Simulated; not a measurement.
Here is a calculation.

The input input.yaml:

```yaml
crystal:
  lattice:
    - [4.8417656924, 0.0, 0.0]
    - [-2.4208828462, 4.1930920888, 0.0]
    - [0.0, 0.0, 5.137841]
  atoms:
    - { symbol: Eu, position: [0.0, 0.0, 0.5], spin: 8.5 }
    - { symbol: Fe, position: [0.0, 0.0, 0.0], spin: 4.5 }
    - { symbol: Mg, position: [0.3333333333, 0.6666666667, 0.02156] }
    - { symbol: Mg, position: [0.6666666667, 0.3333333333, 0.97844] }
hamiltonian:
  xc: pbe
  pseudopotentials: { kind: paw }
magnetization:
  spin_polarized: true
kpoints:
  mp_grid: { grid: [6, 6, 5] }
scf:
  occupations: { method: fermi_dirac, width: 0.05 }
output:
  forces: true
  stress: true
  eigenvalues: true
```

Potentials or basis: built-in PAW.

Launch:

```sh
$ dft run input.yaml --threads 2 --pin off --max-ram 5120MiB --backend cpu --events-out ev --progress --plain --runs-dir out
```

(1) What does it give for the site moments?

(2) What does it give for the pressure?

(3) What does it give for the band gap on the k mesh?

(4) What does it give for the absolute moment?

Answers

(1) Eu +6.57; Fe -2.02; Mg +0.03 μB.

(2) -0.2 GPa.

(3) none (metal or under the smearing width).

(4) 9.42 μB per cell.

Caveat: spin-orbit coupling is left out, which moves the levels of the heavy elements; without U or exact exchange the f levels are misplaced, which can close gaps and shift moments and volumes; the starting moments weren't kept.

The PBE single point behind this (4 atoms in its input) took 87 s of wall time on 2 threads of Arm Neoverse V2, with a peak memory of 1.2 GiB. The host was shared, so the time is rough. The program was a development build.
